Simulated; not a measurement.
# Al₂O₃: a line through an energy map

Aim: follow the energy of Al₂O₃ (P-6m2, No. 187; 5 atoms in the cell) along one coordinate, amplitude of mode 1 (21i cm⁻¹), with the other held at normal strain along x = −7.00 %.

Program: an electronic-structure code. Level of theory: DFT PBE+D3(BJ), scalar-relativistic, plane waves, PAW. These are calculated values, not measurements.

## 1. The system as given

The structure is hexagonal, space group P-6m2 (No. 187). The conventional cell has a = 2.867 Å, b = 2.867 Å, c = 7.296 Å, α = 90.00°, β = 90.00°, γ = 120.00°. Al (site symmetry 3m) is surrounded by 6 O at 1.79 to 2.16 Å. O (site symmetry 3m) is surrounded by 3 Al at 1.79 Å. O (site symmetry -6m2) has 6 Al at 2.16 Å as nearest neighbours.

Structure file:

```cif
data_structure
_symmetry_space_group_name_H-M 'P-6m2'
_symmetry_Int_Tables_number 187
_cell_length_a 2.8672
_cell_length_b 2.8672
_cell_length_c 7.2958
_cell_angle_alpha 90.000
_cell_angle_beta 90.000
_cell_angle_gamma 120.000
_cell_volume 51.94
loop_
_atom_site_label
_atom_site_type_symbol
_atom_site_symmetry_multiplicity
_atom_site_Wyckoff_symbol
_atom_site_fract_x
_atom_site_fract_y
_atom_site_fract_z
_atom_site_occupancy
Al1 Al 2 g 0.00000 0.00000 0.19076 1
O1 O 2 h 0.33333 0.66667 0.28412 1
O2 O 1 e 0.66667 0.33333 0.00000 1
```

It goes back to a database entry, which need not be the stable form.

This cell was relaxed beforehand with the same method: volume 10.39 Å³/atom, gap on the mesh 4.58 eV.

## 2. The scan

The energy is mapped over a normal mode and a strain (zone-centre modes of the cell shown) (x along [1 0 0], y along [1 2 0], z along [0 0 1] of the conventional cell).

The axes are (1) amplitude of mode 1 (21i cm⁻¹), largest displacement in the unstrained cell: 11 values from −0.234 Å; (2) normal strain along x: 7 values from −7.00 %.

Nothing else is relaxed (the pattern is fixed in fractional coordinates). Energies count from the relaxed high-symmetry cell. Points are written as (first, second).

The modes come from a phonon run on the reference cell, made beforehand.

Displacement patterns for an amplitude of 1 (Å):

```
atom      x1     y1     z1
 Al1   1.000  0.000  0.000
 Al2  -1.000  0.000  0.000
  O3   0.916  0.000  0.000
  O4   0.000  0.000  0.000
  O5  -0.916  0.000  0.000
```

## 3. Point (−0.234 Å, −7.00 %)

Input file input.yaml:

```yaml
crystal:
  lattice:
    - [2.6665387579, 0.0, 0.0]
    - [-1.3332693789, 2.4831078543, 0.0]
    - [0.0, 0.0, 7.295768275]
  atoms:
    - { symbol: Al, position: [-0.0816114146, 0.0, 0.1907631348] }
    - { symbol: Al, position: [0.0816114146, 0.0, 0.8092368652] }
    - { symbol: O, position: [0.2586040934, 0.6666666667, 0.2841164479] }
    - { symbol: O, position: [0.6666666667, 0.3333333333, 0.0] }
    - { symbol: O, position: [0.4080625733, 0.6666666667, 0.7158835521] }
basis:
  ecutwfc: 520.0
kpoints:
  mp_grid: { grid: [9, 9, 4] }
hamiltonian:
  xc: pbe
  dispersion: d3bj
scf:
  occupations: { method: gaussian, width: 0.05 }
output:
  forces: true
  stress: true
  eigenvalues: true
```

Started as:

```
dft run input.yaml --threads 1 --pin off --max-ram 2048MiB --backend cpu --events-out ev --progress --plain --runs-dir out
```

Log, cut to the lines that bear on the results:

```text
Warning: RAYON_NUM_THREADS=1 ignored (pool sized by the plan → 1); use --threads N
[...]
Pseudopotentials: kind: paw
Pseudopotential: Al, paw, valence charge 3, recommended cutoff 420 eV (normal), Al.paw
Pseudopotential: O, paw, valence charge 6, recommended cutoff 420 eV (normal), O.paw
Functional definition: PBE
[...]
Crystal: 5 atoms, lattice volume = 48.307 Å³
Basis set: ecut = 520 eV, 1295 PW (Γ), exchange–correlation on 40×48×120 points (8 copies of the dense FFT grid, shifted against one another)
Bands: 17, of which v1, the nominal top of the filled ones, is band 12 counted from 1 (11 counted from 0)
Symmetry: 2 space group operations
Space group: C2 (ITA 5), of the structure as read, at distance tolerance 3.6e-5 Å
k-points: 95 of 324 (time reversal used)
[...]
SCF iter   1: F=—  HF=-2784.272982 eV  |F-HF|=—  |Δ(HF+E_count)|=         —  Δρ=3.41e-3  dr2=1.01e-2  ethr=1.77e-3  ⟨swp⟩=6.5  Hψ=10382  notcnv=0
[...]
SCF iter   7: F=-2784.271308 eV  HF=-2784.271308 eV  |F-HF|=3.85e-9  |Δ(HF+E_count)|=   1.86e-7  Δρ=4.72e-6  dr2=4.20e-9  ethr=4.17e-10  ⟨swp⟩=6.5  Hψ=7687  notcnv=0
[...]
SCF converged after 7 iterations
Free energy (F): -2784.271308 eV
[...]
E sigma→0 (E₀):  -2784.271308 eV
Fermi energy:    8.447337 eV
[...]
--- Forces (eV/Å), atoms counted from 1 ---
  atom   1  Al     0.39299624     1.19050554    -0.84317416
  atom   2  Al    -0.39299624     1.19050554     0.84317416
  atom   3  O     -0.16409984    -0.86908665     1.07153852
  atom   4  O     -0.00000000    -0.64282981     0.00000000
  atom   5  O      0.16409984    -0.86908665    -1.07153852
[...]
--- Stress (GPa, compression-positive) ---
       43.143040      -0.000000       1.752217
       -0.000000      12.326100      -0.000000
        1.752208      -0.000000       6.253144
  P = ⅓ Tr σ = 20.5741 GPa (205.741 kbar)
--- Band table (eV; the first three rows and the last of 95) ---
  k-point 0: bands = ["-13.7350", "-12.5753", "-11.3463", "0.1147", "2.8384", "3.8937", "4.1250", "4.4636", "4.6182", "4.9980", "5.3959", "5.5087", "11.2195", "14.1171", "14.9646", "17.7800"]
[...]
```

It took 8.7 s on 1 thread of Arm Neoverse V2, shared host; peak memory 0.37 GiB.

On the map this point reads 0.480 eV.

## 4. The run at (−0.187 Å, −7.00 %)

Input file input.yaml:

```yaml
crystal:
  lattice:
    - [2.6665387579, 0.0, 0.0]
    - [-1.3332693789, 2.4831078543, 0.0]
    - [0.0, 0.0, 7.295768275]
  atoms:
    - { symbol: Al, position: [-0.0652891316, 0.0, 0.1907631348] }
    - { symbol: Al, position: [0.0652891316, 0.0, 0.8092368652] }
    - { symbol: O, position: [0.2735499414, 0.6666666667, 0.2841164479] }
    - { symbol: O, position: [0.6666666667, 0.3333333333, 0.0] }
    - { symbol: O, position: [0.3931167253, 0.6666666667, 0.7158835521] }
basis:
  ecutwfc: 520.0
kpoints:
  mp_grid: { grid: [9, 9, 4] }
hamiltonian:
  xc: pbe
  dispersion: d3bj
scf:
  occupations: { method: gaussian, width: 0.05 }
output:
  forces: true
  stress: true
  eigenvalues: true
```

Started as:

```
dft run input.yaml --threads 1 --pin off --max-ram 2048MiB --backend cpu --events-out ev --progress --plain --runs-dir out
```

Log, cut to the lines that bear on the results:

```text
Warning: RAYON_NUM_THREADS=1 ignored (pool sized by the plan → 1); use --threads N
[...]
[... 4 set-up lines as earlier in the session ...]
[...]
Crystal: 5 atoms, lattice volume = 48.307 Å³
Basis set: ecut = 520 eV, 1295 PW (Γ), exchange–correlation on 40×48×120 points (8 copies of the dense FFT grid, shifted against one another)
Bands: 17, of which v1, the nominal top of the filled ones, is band 12 counted from 1 (11 counted from 0)
[... 2 set-up lines as earlier in the session ...]
k-points: 95 of 324 (time reversal used)
[...]
SCF iter   1: F=—  HF=-2784.291621 eV  |F-HF|=—  |Δ(HF+E_count)|=         —  Δρ=3.40e-3  dr2=1.05e-2  ethr=1.77e-3  ⟨swp⟩=6.6  Hψ=10418  notcnv=0
[...]
SCF converged after 7 iterations
Free energy (F): -2784.289742 eV
[...]
E sigma→0 (E₀):  -2784.289742 eV
Fermi energy:    8.454691 eV
[...]
--- Forces (eV/Å), atoms counted from 1 ---
  atom   1  Al     0.30106312     1.21278260    -0.88559233
  atom   2  Al    -0.30106312     1.21278260     0.88559233
  atom   3  O     -0.12980203    -0.88605359     1.04887968
  atom   4  O     -0.00000000    -0.65344959     0.00000000
  atom   5  O      0.12980203    -0.88605359    -1.04887968
[...]
--- Stress (GPa, compression-positive) ---
       42.495553      -0.000000       1.313998
       -0.000000      12.016304      -0.000000
        1.313989      -0.000000       5.639601
  P = ⅓ Tr σ = 20.0505 GPa (200.505 kbar)
--- Band table (eV; the first three rows and the last of 95) ---
  k-point 0: bands = ["-13.7296", "-12.5705", "-11.3424", "0.1263", "2.8426", "3.8971", "4.1409", "4.4502", "4.6315", "4.9946", "5.3995", "5.5086", "11.2294", "14.0999", "14.9949", "17.7872"]
[...]
```

Wall time 9 s (1 thread of Arm Neoverse V2, shared host); peak memory 0.38 GiB.

Energy on the map's scale: 0.462 eV.

## 5. The run at (−0.094 Å, −7.00 %)

Input file input.yaml:

```yaml
crystal:
  lattice:
    - [2.6665387579, 0.0, 0.0]
    - [-1.3332693789, 2.4831078543, 0.0]
    - [0.0, 0.0, 7.295768275]
  atoms:
    - { symbol: Al, position: [-0.0326445658, 0.0, 0.1907631348] }
    - { symbol: Al, position: [0.0326445658, 0.0, 0.8092368652] }
    - { symbol: O, position: [0.3034416374, 0.6666666667, 0.2841164479] }
    - { symbol: O, position: [0.6666666667, 0.3333333333, 0.0] }
    - { symbol: O, position: [0.3632250293, 0.6666666667, 0.7158835521] }
basis:
  ecutwfc: 520.0
kpoints:
  mp_grid: { grid: [9, 9, 4] }
hamiltonian:
  xc: pbe
  dispersion: d3bj
scf:
  occupations: { method: gaussian, width: 0.05 }
output:
  forces: true
  stress: true
  eigenvalues: true
```

Started as:

```
dft run input.yaml --threads 1 --pin off --max-ram 2048MiB --backend cpu --events-out ev --progress --plain --runs-dir out
```

Log, cut to the lines that bear on the results:

```text
Warning: RAYON_NUM_THREADS=1 ignored (pool sized by the plan → 1); use --threads N
[...]
[... 4 set-up lines as earlier in the session ...]
[...]
Crystal: 5 atoms, lattice volume = 48.307 Å³
Basis set: ecut = 520 eV, 1295 PW (Γ), exchange–correlation on 40×48×120 points (8 copies of the dense FFT grid, shifted against one another)
Bands: 17, of which v1, the nominal top of the filled ones, is band 12 counted from 1 (11 counted from 0)
[... 2 set-up lines as earlier in the session ...]
k-points: 95 of 324 (time reversal used)
[...]
SCF iter   1: F=—  HF=-2784.314659 eV  |F-HF|=—  |Δ(HF+E_count)|=         —  Δρ=3.39e-3  dr2=1.13e-2  ethr=1.77e-3  ⟨swp⟩=6.6  Hψ=10378  notcnv=0
[...]
SCF converged after 7 iterations
Free energy (F): -2784.312443 eV
[...]
E sigma→0 (E₀):  -2784.312443 eV
Fermi energy:    8.464813 eV
[...]
--- Forces (eV/Å), atoms counted from 1 ---
  atom   1  Al     0.14123228     1.24201267    -0.93868080
  atom   2  Al    -0.14123228     1.24201267     0.93868080
  atom   3  O     -0.06394744    -0.90916031     1.01841836
  atom   4  O     -0.00000000    -0.66569315     0.00000000
  atom   5  O      0.06394744    -0.90916031    -1.01841836
[...]
--- Stress (GPa, compression-positive) ---
       41.583164      -0.000000       0.594468
       -0.000000      11.608630      -0.000000
        0.594463      -0.000000       4.857105
  P = ⅓ Tr σ = 19.3496 GPa (193.496 kbar)
--- Band table (eV; the first three rows and the last of 95) ---
  k-point 0: bands = ["-13.7224", "-12.5638", "-11.3373", "0.1423", "2.8480", "3.9019", "4.1657", "4.4284", "4.6509", "4.9892", "5.4050", "5.5084", "11.2429", "14.0764", "15.0358", "17.7975"]
[...]
```

Run time: 8.9 s. Hardware: 1 thread of Arm Neoverse V2, shared host; peak memory 0.38 GiB.

Energy on the map's scale: 0.439 eV.

## 6. The run at (−0.047 Å, −7.00 %)

Input file input.yaml:

```yaml
crystal:
  lattice:
    - [2.6665387579, 0.0, 0.0]
    - [-1.3332693789, 2.4831078543, 0.0]
    - [0.0, 0.0, 7.295768275]
  atoms:
    - { symbol: Al, position: [-0.0163222829, 0.0, 0.1907631348] }
    - { symbol: Al, position: [0.0163222829, 0.0, 0.8092368652] }
    - { symbol: O, position: [0.3183874853, 0.6666666667, 0.2841164479] }
    - { symbol: O, position: [0.6666666667, 0.3333333333, 0.0] }
    - { symbol: O, position: [0.3482791813, 0.6666666667, 0.7158835521] }
basis:
  ecutwfc: 520.0
kpoints:
  mp_grid: { grid: [9, 9, 4] }
hamiltonian:
  xc: pbe
  dispersion: d3bj
scf:
  occupations: { method: gaussian, width: 0.05 }
output:
  forces: true
  stress: true
  eigenvalues: true
```

Started as:

```
dft run input.yaml --threads 1 --pin off --max-ram 2048MiB --backend cpu --events-out ev --progress --plain --runs-dir out
```

Log, cut to the lines that bear on the results:

```text
Warning: RAYON_NUM_THREADS=1 ignored (pool sized by the plan → 1); use --threads N
[...]
[... 4 set-up lines as earlier in the session ...]
[...]
Crystal: 5 atoms, lattice volume = 48.307 Å³
Basis set: ecut = 520 eV, 1295 PW (Γ), exchange–correlation on 40×48×120 points (8 copies of the dense FFT grid, shifted against one another)
Bands: 17, of which v1, the nominal top of the filled ones, is band 12 counted from 1 (11 counted from 0)
[... 2 set-up lines as earlier in the session ...]
k-points: 95 of 324 (time reversal used)
[...]
SCF iter   1: F=—  HF=-2784.320115 eV  |F-HF|=—  |Δ(HF+E_count)|=         —  Δρ=3.40e-3  dr2=1.16e-2  ethr=1.77e-3  ⟨swp⟩=6.6  Hψ=10372  notcnv=0
[...]
SCF converged after 7 iterations
Free energy (F): -2784.317770 eV
[...]
E sigma→0 (E₀):  -2784.317770 eV
Fermi energy:    8.467402 eV
[...]
--- Forces (eV/Å), atoms counted from 1 ---
  atom   1  Al     0.06941648     1.24923599    -0.95131350
  atom   2  Al    -0.06941648     1.24923599     0.95131350
  atom   3  O     -0.03185731    -0.91502518     1.01075740
  atom   4  O     -0.00000000    -0.66840992     0.00000000
  atom   5  O      0.03185731    -0.91502518    -1.01075740
[...]
--- Stress (GPa, compression-positive) ---
       41.345991      -0.000000       0.289056
       -0.000000      11.507696      -0.000000
        0.289053      -0.000000       4.668023
  P = ⅓ Tr σ = 19.1739 GPa (191.739 kbar)
--- Band table (eV; the first three rows and the last of 95) ---
  k-point 0: bands = ["-13.7206", "-12.5622", "-11.3360", "0.1465", "2.8493", "3.9031", "4.1728", "4.4220", "4.6561", "4.9877", "5.4065", "5.5083", "11.2464", "14.0704", "15.0461", "17.8002"]
[...]
```

Run time: 8.9 s. Hardware: 1 thread of Arm Neoverse V2, shared host; peak memory 0.38 GiB.

On the map this point reads 0.434 eV.

## 7. Point (0.000 Å, −7.00 %)

Input file input.yaml:

```yaml
crystal:
  lattice:
    - [2.6665387579, 0.0, 0.0]
    - [-1.3332693789, 2.4831078543, 0.0]
    - [0.0, 0.0, 7.295768275]
  atoms:
    - { symbol: Al, position: [0.0, 0.0, 0.1907631348] }
    - { symbol: Al, position: [0.0, 0.0, 0.8092368652] }
    - { symbol: O, position: [0.3333333333, 0.6666666667, 0.2841164479] }
    - { symbol: O, position: [0.6666666667, 0.3333333333, 0.0] }
    - { symbol: O, position: [0.3333333333, 0.6666666667, 0.7158835521] }
basis:
  ecutwfc: 520.0
kpoints:
  mp_grid: { grid: [9, 9, 4] }
hamiltonian:
  xc: pbe
  dispersion: d3bj
scf:
  occupations: { method: gaussian, width: 0.05 }
output:
  forces: true
  stress: true
  eigenvalues: true
```

Started as:

```
dft run input.yaml --threads 1 --pin off --max-ram 2048MiB --backend cpu --events-out ev --progress --plain --runs-dir out
```

Log, cut to the lines that bear on the results:

```text
Warning: RAYON_NUM_THREADS=1 ignored (pool sized by the plan → 1); use --threads N
[...]
[... 4 set-up lines as earlier in the session ...]
[...]
Crystal: 5 atoms, lattice volume = 48.307 Å³
Basis set: ecut = 520 eV, 1295 PW (Γ), exchange–correlation on 40×48×120 points (8 copies of the dense FFT grid, shifted against one another)
Bands: 17, of which v1, the nominal top of the filled ones, is band 12 counted from 1 (11 counted from 0)
Symmetry: 4 space group operations
Space group: Amm2 (ITA 38), of the structure as read, at distance tolerance 3.6e-5 Å
k-points: 75 of 324 (time reversal used)
[...]
SCF converged after 7 iterations
Free energy (F): -2784.319513 eV
[...]
E sigma→0 (E₀):  -2784.319513 eV
Fermi energy:    8.468268 eV
[...]
--- Forces (eV/Å), atoms counted from 1 ---
  atom   1  Al     0.00000000     1.25163569    -0.95546317
  atom   2  Al     0.00000000     1.25163569     0.95546317
  atom   3  O     -0.00000000    -0.91698794     1.00819679
  atom   4  O     -0.00000000    -0.66928478     0.00000000
  atom   5  O     -0.00000000    -0.91698794    -1.00819679
[...]
--- Stress (GPa, compression-positive) ---
       41.266085      -0.000000       0.000000
       -0.000000      11.474118       0.000000
        0.000000       0.000000       4.605576
  P = ⅓ Tr σ = 19.1153 GPa (191.153 kbar)
--- Band table (eV; the first three rows and the last of 75) ---
  k-point 0: bands = ["-13.7200", "-12.5616", "-11.3356", "0.1478", "2.8497", "3.9035", "4.1752", "4.4198", "4.6579", "4.9872", "5.4070", "5.5083", "11.2476", "14.0684", "15.0496", "17.8011"]
[...]
```

It took 6.9 s on 1 thread of Arm Neoverse V2, shared host; peak memory 0.36 GiB.

On the map this point reads 0.432 eV.

## 8. What came out

| amplitude of mode 1 (21i cm⁻¹), largest displacement in the unstrained cell (Å) | step | energy (eV) | slope (eV per Å) | pressure (GPa) | band gap on the k-mesh (eV) | largest force on an atom (eV/Å) |
| --- | --- | --- | --- | --- | --- | --- |
| −0.234 | 3 | 0.480 | −0.45 | 20.57 | 5.545 | 1.511 |
| −0.187 | 4 | 0.462 | −0.34 | 20.05 | 5.550 | 1.532 |
| −0.140 | – | 0.448 | −0.24 | 19.64 | 5.554 | 1.550 |
| −0.094 | 5 | 0.439 | −0.15 | 19.35 | 5.557 | 1.563 |
| −0.047 | 6 | 0.434 | −0.07 | 19.17 | 5.558 | 1.572 |
| 0.000 | 7 | 0.432 | 0.00 | 19.11 | 5.559 | 1.575 |
| 0.047 | – | 0.434 | 0.07 | 19.17 | 5.558 | 1.572 |
| 0.094 | – | 0.439 | 0.15 | 19.35 | 5.557 | 1.563 |
| 0.140 | – | 0.448 | 0.24 | 19.64 | 5.554 | 1.550 |
| 0.187 | – | 0.462 | 0.34 | 20.05 | 5.550 | 1.532 |
| 0.234 | – | 0.480 | 0.45 | 20.57 | 5.545 | 1.511 |

Energies count from the relaxed high-symmetry cell. Rows without a step come from runs not printed here or follow by symmetry. Slopes come from the forces and the stress, not from differences of energies.

What this shows: The lowest point of the line is at 0.000 Å, 0.432 eV from the zero. Energies and slopes round the minimum, fitted together, put the minimum at 0.0000 Å, with a curvature of about 1.6 eV per Å². The highest point, at −0.234 Å, lies 0.048 eV above the lowest. This is one cut through a surface in two coordinates; the map's lowest point lies off it. The reference is no minimum along the unstable mode, and wells on the map were not tested along the other modes.
